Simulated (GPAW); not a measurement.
Si:

```
Si
1.0
     3.84928    0.00000    0.00000
     1.92464    3.33357    0.00000
     1.92464    1.11119    3.14292
Si
2
Direct
  0.50000 0.50000 0.50000
  0.75000 0.75000 0.75000
```

Base run:

| Quantity | Value |
| --- | --- |
| Program | GPAW 26.7.0 |
| Functional | r4SCAN |
| Potentials or basis | GPAW PAW data sets (gpaw-data 1.2.1) |
| Cutoff | 600 eV |
| Basis | pw |
| k mesh | 8 × 8 × 8 |
| Occupations | fermi-dirac, width 0.05 eV |
| Spin | no spin polarisation |

Its results: band gap on the k mesh 0.78 eV, indirect (least direct gap 2.72 eV).

Task: The run is repeated on the same cell with these changes: functional from r4SCAN to BHandHLYP; cutoff from 600 eV to 450 eV; k mesh from 8 × 8 × 8 to 4 × 4 × 4. What comes out?

Result: Band gap on the k mesh 3.71 eV, indirect (least direct gap 5.82 eV).

Several settings changed at once, so the effect can't be laid on one alone.

Caveats: some runs use coarse meshes; exact exchange converges slowly with the k mesh, and this mesh is small (some runs).

A k mesh can miss the band edges.

Wall times with 2 atoms in the input: r4SCAN band structure, 53 s; BHandHLYP single point, 7.7 min. They ran on one thread of Intel Xeon Platinum 8488C (Sapphire Rapids). The times give a sense of scale, and aren't a controlled comparison. The hosts were shared with other jobs, which can slow a run.
